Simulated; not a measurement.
# S₈: single points with varied inputs

Aim: run S₈ under a spread of inputs, and see what each costs and gives.

Computed with an electronic-structure code, Gaussian basis. Level: the settings change from run to run.

## (1) The relaxed structure

The geometry comes from an earlier relaxation with PBE0-D4 in a triple-zeta def2 set; it is a stationary point, not always the lowest conformer.

8 atoms, charge 0, spin multiplicity 1.

Atoms are counted from 1 here; the program's logs count them from 0.

Bond lengths: S1–S2 2.044 Å, S1–S8 2.044 Å, S2–S3 2.044 Å, S3–S4 2.044 Å, S4–S5 2.044 Å, S5–S6 2.044 Å, S6–S7 2.044 Å, S7–S8 2.044 Å. Angles: S2–S1–S8 108.1°, S1–S2–S3 108.1°, S2–S3–S4 108.1°, S3–S4–S5 108.1°, S4–S5–S6 108.1°, S5–S6–S7 108.1°, S6–S7–S8 108.1°, S1–S8–S7 108.1°.

## (2) CCSD/STO-3G

Set apart from the defaults: correlated electrons set to all.

in.yaml reads:

```yaml
crystal:
  periodic: [false, false, false]
  atoms:
    - {symbol: S, position_ang: [-0.217055, -1.458035, 1.882968]}
    - {symbol: S, position_ang: [1.269436, -1.946067, 0.567551]}
    - {symbol: S, position_ang: [2.369061, -0.263104, 0.197963]}
    - {symbol: S, position_ang: [1.723831, 0.543377, -1.565956]}
    - {symbol: S, position_ang: [0.426138, 2.062229, -1.133220]}
    - {symbol: S, position_ang: [-1.478259, 1.342601, -1.316404]}
    - {symbol: S, position_ang: [-2.160264, 0.866470, 0.550760]}
    - {symbol: S, position_ang: [-1.932867, -1.147459, 0.816338]}
basis:
  gaussian: {orbitals: STO-3G}
hamiltonian: {xc: {name: HF}}
correlation: {method: ccsd, electrons: all}
```

On the command line:

```
dft run in.yaml --threads 2 --pin off --events-out ev --progress --plain --max-ram 32768MiB --backend cpu
```

What it wrote:

```text
Functional definition: HF
  name "HF"
  cite "Fock, Z. Phys. 61, 126 (1930) doi:10.1007/BF01340294"
  parent pbe
  exchange = exact_x
  correlation = 0
796 factors; integrals over basis functions are off by at most 9.0e-6 eV
mean field evaluation 1: about -85591.1789 eV, gradient 1.2e1 eV
mean field evaluation 2: about -85591.3650 eV, gradient 1.2e1 eV
mean field evaluation 4: about -85592.1499 eV, gradient 3.5e-1 eV
mean field evaluation 8: about -85592.1511 eV, gradient 9.5e-7 eV
mean field -85592.15114214 eV, -3145.4535380300 hartree, gradient 9.5e-7 eV, S^2 0.000000; 0 other end points of the search recorded, 0 dependent functions left out
reference -85592.15114214 eV, -3145.4535380300 hartree; 64, 64 occupied and 8, 8 virtual orbitals, 796 factors
second order -4.89215267 eV of doubles, -0.00000000 eV of singles
cycle   1  -5.81512929 eV  change   -9.2e-1 eV  update   1.1e-1
cycle   2  -6.29285883 eV  change   -4.8e-1 eV  update   4.3e-2
cycle   3  -6.34731099 eV  change   -5.4e-2 eV  update   1.4e-2
cycle   4  -6.34758935 eV  change   -2.8e-4 eV  update   4.7e-3
cycle   5  -6.34753874 eV  change    5.1e-5 eV  update   1.1e-3
cycle   6  -6.34750001 eV  change    3.9e-5 eV  update   4.6e-4
cycle   7  -6.34730126 eV  change    2.0e-4 eV  update   1.9e-4
cycle   8  -6.34730909 eV  change   -7.8e-6 eV  update   6.1e-5
Total energy: -85598.49845123 eV, -3145.6867973365 hartree
```

Wall time 3.6 s (2 threads of AMD EPYC 7R13, shared host).

T1 0.008.

## (3) B97M-V/aug-pcseg-2

This run has atoms shaken by 0.15 Å.

in.yaml reads:

```yaml
crystal:
  periodic: [false, false, false]
  atoms:
    - {symbol: S, position_ang: [-0.136155, -1.549804, 2.142404]}
    - {symbol: S, position_ang: [1.177072, -1.964562, 0.617708]}
    - {symbol: S, position_ang: [2.401754, -0.252746, -0.061338]}
    - {symbol: S, position_ang: [1.679320, 0.652296, -1.413423]}
    - {symbol: S, position_ang: [0.375668, 2.474466, -1.251249]}
    - {symbol: S, position_ang: [-1.417870, 1.377767, -1.382142]}
    - {symbol: S, position_ang: [-2.329813, 0.754988, 0.417602]}
    - {symbol: S, position_ang: [-1.972617, -1.292973, 0.782033]}
basis:
  gaussian: {orbitals: aug-pcseg-2}
hamiltonian: {xc: {name: B97M-V}}
output: {forces: true}
```

On the command line:

```
dft run in.yaml --threads 2 --pin off --events-out ev --progress --plain --max-ram 32768MiB --backend cuda --devices 0, --max-vram 18GiB
```

What it wrote, cut to the lines that bear on the results:

```text
Functional definition: B97M-V
  name "B97M-V"
  cite "Mardirossian & Head-Gordon, J. Chem. Phys. 142, 074111 (2015) doi:10.1063/1.4907719"
  cite "Becke, J. Chem. Phys. 107, 8554 (1997) doi:10.1063/1.475007"
  cite "Vydrov & Van Voorhis, J. Chem. Phys. 133, 244103 (2010) doi:10.1063/1.3521275"
  # Of w^i u^j: cxij and so on, Table III.
[...]
  gx(w, u) = cx00 + cx01*u + cx02*u^2 + (cx10 + cx11*u)*w
  gss(w, u) = css00 + css02*u^2 + css10*w + (css32*w^3 + css42*w^4)*u^2
  gos(w, u) = cos00 + cos01*u + cos03*u^3 + cos10*w + cos32*w^3*u^2
[...]
      + integral(e_c_pw_mod_opposite_spin*gos(b97_w_opposite, b97_u_opposite)) + vv10(b, c)
2608 factors; their error is unknown
[...]
mean field -86664.27065891 eV, -3184.8532035624 hartree, gradient 1.2e-5 eV, S^2 0.000000; 0 other end points of the search recorded, 0 dependent functions left out
[...]
reference -86664.27080516 eV, -3184.8532089371 hartree; 64, 64 occupied and 336, 336 virtual orbitals, 2608 factors
Total energy: -86664.27080516 eV, -3184.8532089371 hartree
Atom 0 at    -0.136155    -1.549804     2.142404 Å, force    -0.788251     0.269926    -2.340342 eV/Å
Atom 1 at     1.177072    -1.964562     0.617708 Å, force     0.038022     0.090888     0.645831 eV/Å
Atom 2 at     2.401754    -0.252746    -0.061338 Å, force     1.952584    -2.687464     5.415612 eV/Å
Atom 3 at     1.679320     0.652296    -1.413423 Å, force    -2.295086     3.139108    -5.653097 eV/Å
Atom 4 at     0.375668     2.474466    -1.251249 Å, force    -0.652787    -1.651358     0.932699 eV/Å
Atom 5 at    -1.417870     1.377767    -1.382142 Å, force     0.078680     0.335358     0.268501 eV/Å
Atom 6 at    -2.329813     0.754988     0.417602 Å, force     0.777163    -0.805892    -0.186712 eV/Å
Atom 7 at    -1.972617    -1.292973     0.782033 Å, force     0.889674     1.309433     0.917508 eV/Å
Dipole moment:     0.139262     0.028779     0.022339 e Å
```

Run time: 9 s. Hardware: 1 × H100 (card shared with other runs) with 2 threads of AMD EPYC 7R13, shared host; peak host memory 1 GiB.

Largest force 6.861 eV/Å, dipole 0.69 D.

## (4) PBE0-DH/cc-pVTZ-DK

in.yaml reads:

```yaml
crystal:
  periodic: [false, false, false]
  atoms:
    - {symbol: S, position_ang: [-0.217055, -1.458035, 1.882968]}
    - {symbol: S, position_ang: [1.269436, -1.946067, 0.567551]}
    - {symbol: S, position_ang: [2.369061, -0.263104, 0.197963]}
    - {symbol: S, position_ang: [1.723831, 0.543377, -1.565956]}
    - {symbol: S, position_ang: [0.426138, 2.062229, -1.133220]}
    - {symbol: S, position_ang: [-1.478259, 1.342601, -1.316404]}
    - {symbol: S, position_ang: [-2.160264, 0.866470, 0.550760]}
    - {symbol: S, position_ang: [-1.932867, -1.147459, 0.816338]}
basis:
  gaussian: {orbitals: cc-pVTZ-DK}
hamiltonian: {xc: {name: PBE0-DH}}
output: {forces: true}
```

Launched as before.

What it wrote, cut to the lines that bear on the results:

```text
Functional definition: PBE0-DH
  name "PBE0-DH"
  cite "Brémond & Adamo, J. Chem. Phys. 135, 024106 (2011) doi:10.1063/1.3604569"
  cite "Perdew, Burke & Ernzerhof, Phys. Rev. Lett. 77, 3865 (1996) doi:10.1103/PhysRevLett.77.3865"
[...]
1600 factors; integrals over basis functions are off by at most 4.4e-4 eV
[...]
mean field -86884.87769243 eV, -3192.9603625116 hartree, gradient 8.7e-7 eV, S^2 0.000000; 0 other end points of the search recorded, 0 dependent functions left out
40 core orbitals not correlated: weight in the atoms' cores, before any rotation towards them, 1.000 or more for the frozen orbitals, at most 0.000 for the correlated occupied ones
reference -86884.87771288 eV, -3192.9603632630 hartree; 24, 24 occupied and 208, 208 virtual orbitals, 1600 factors
second order -48.20862546 eV of doubles, -0.00000000 eV of singles
[...]
Total energy: -86890.90379106 eV, -3193.1818175515 hartree
Relativity: scalar
Atom 0 at    -0.217055    -1.458035     1.882968 Å, force     0.014030     0.029035     0.086219 eV/Å
Atom 1 at     1.269436    -1.946067     0.567551 Å, force     0.000234    -0.075296    -0.053332 eV/Å
Atom 2 at     2.369061    -0.263104     0.197963 Å, force     0.048833     0.045529     0.063686 eV/Å
Atom 3 at     1.723831     0.543377    -1.565956 Å, force     0.006576    -0.041582    -0.081903 eV/Å
Atom 4 at     0.426138     2.062229    -1.133220 Å, force     0.022631     0.076905     0.045244 eV/Å
Atom 5 at    -1.478259     1.342601    -1.316404 Å, force    -0.037028    -0.031031    -0.078612 eV/Å
Atom 6 at    -2.160264     0.866470     0.550760 Å, force    -0.012023     0.060845     0.068314 eV/Å
Atom 7 at    -1.932867    -1.147459     0.816338 Å, force    -0.043252    -0.064404    -0.049616 eV/Å
Dipole moment:    -0.000004    -0.000011    -0.000013 e Å
```

Run time: 15 s. Hardware: 1 × H100 (card shared with other runs) with 2 threads of AMD EPYC 7R13, shared host; peak host memory 1.6 GiB.

Largest force 0.092 eV/Å, dipole 0.00 D.

## (5) PBEsol/cc-pVTZ-DK

Set apart from the defaults: multiplicity 3, a grid of angular degree 47.

Changes to in.yaml since step 4:

```diff
@@ -12,4 +12,4 @@
 basis:
-  gaussian: {orbitals: cc-pVTZ-DK}
-hamiltonian: {xc: {name: PBE0-DH}}
-output: {forces: true}
+  gaussian: {orbitals: cc-pVTZ-DK, final_grid: {core_spheres: 20, valence_spheres: 16, degree: 47}}
+magnetization: {spin_polarized: true, initial_magnetization: 2}
+hamiltonian: {xc: {name: PBEsol}}
```

Launched as before.

What it wrote, cut to the lines that bear on the results:

```text
Functional definition: PBEsol
  name "PBEsol"
  cite "Perdew et al., Phys. Rev. Lett. 100, 136406 (2008) doi:10.1103/PhysRevLett.100.136406"
  cite "Perdew, Burke & Ernzerhof, Phys. Rev. Lett. 77, 3865 (1996) doi:10.1103/PhysRevLett.77.3865"
  parent pbesol
[...]
2160 factors; their error is unknown
[...]
mean field -86748.82882030 eV, -3187.9606586779 hartree, gradient 2.0e-6 eV, S^2 2.003685; 3 other end points of the search recorded, 0 dependent functions left out
reference -86748.82885958 eV, -3187.9606601214 hartree; 65, 63 occupied and 207, 209 virtual orbitals, 2160 factors
Total energy: -86748.82885958 eV, -3187.9606601214 hartree
Relativity: scalar
```

Wall time 69 s (1 × H100 (card shared with other runs) with 2 threads of AMD EPYC 7R13, shared host); peak host memory 1 GiB.

⟨S²⟩ 2.004.

## (6) r2SCAN50/def2-TZVP

Set apart from the defaults: charge +1, multiplicity 2, density fitting with def2-universal-jkfit, D4 dispersion.

Changes to in.yaml since step 5:

```diff
@@ -12,4 +12,6 @@
 basis:
-  gaussian: {orbitals: cc-pVTZ-DK, final_grid: {core_spheres: 20, valence_spheres: 16, degree: 47}}
-magnetization: {spin_polarized: true, initial_magnetization: 2}
-hamiltonian: {xc: {name: PBEsol}}
+  gaussian: {orbitals: def2-TZVP, fitting: {mean_field: def2-universal-jkfit}}
+total_charge: 1
+magnetization: {spin_polarized: true, initial_magnetization: 1}
+hamiltonian: {xc: {name: r2SCAN50}, dispersion: d4}
+output: {forces: true}
```

Launched as before.

What it wrote, cut to the lines that bear on the results:

```text
Functional definition: r2SCAN50
  name "r2SCAN50"
  cite "Bursch, Neugebauer, Ehlert & Grimme, J. Chem. Phys. 156, 134105 (2022) doi:10.1063/5.0086040"
  cite "Furness, Kaplan, Ning, Perdew & Sun, J. Phys. Chem. Lett. 11, 8208 (2020) doi:10.1021/acs.jpclett.0c02405"
  cite "Furness, Kaplan, Ning, Perdew & Sun, J. Phys. Chem. Lett. 11, 9248 (2020) doi:10.1021/acs.jpclett.0c03077"
  parent r2scan
[...]
1024 factors; integrals over basis functions are off by at most 2.6e-1 eV
[...]
mean field -86670.02574717 eV, -3185.0646991550 hartree, gradient 2.4e-6 eV, S^2 0.769891; 9 other end points of the search recorded, 0 dependent functions left out
[...]
reference -86670.02575511 eV, -3185.0646994470 hartree; 64, 63 occupied and 232, 233 virtual orbitals, 1024 factors
WARN: the results are in doubt because the forces break the atoms' symmetry
Total energy: -86670.26045824 eV, -3185.0733246278 hartree
Atom 0 at    -0.217055    -1.458035     1.882968 Å, force     0.056951     0.299188    -0.223853 eV/Å
Atom 1 at     1.269436    -1.946067     0.567551 Å, force    -0.160255     0.463781    -0.183325 eV/Å
Atom 2 at     2.369061    -0.263104     0.197963 Å, force    -0.318400    -0.163354     0.374656 eV/Å
Atom 3 at     1.723831     0.543377    -1.565956 Å, force    -0.231650     0.083176    -0.267098 eV/Å
Atom 4 at     0.426138     2.062229    -1.133220 Å, force    -0.135076    -0.693680     0.493966 eV/Å
Atom 5 at    -1.478259     1.342601    -1.316404 Å, force     0.200691    -0.022413    -0.303801 eV/Å
Atom 6 at    -2.160264     0.866470     0.550760 Å, force     0.258376    -0.308792     0.329779 eV/Å
Atom 7 at    -1.932867    -1.147459     0.816338 Å, force     0.329363     0.342095    -0.220324 eV/Å
Dipole moment:     0.090565     0.458986    -0.305955 e Å
In doubt: the forces break the atoms' symmetry
```

It took 46 s on 1 × H100 (card shared with other runs) with 2 threads of AMD EPYC 7R13, shared host; peak host memory 0.93 GiB.

Largest force 0.862 eV/Å, ⟨S²⟩ 0.770. The log holds a warning on this run.

(Continued in part 2 of 2.)
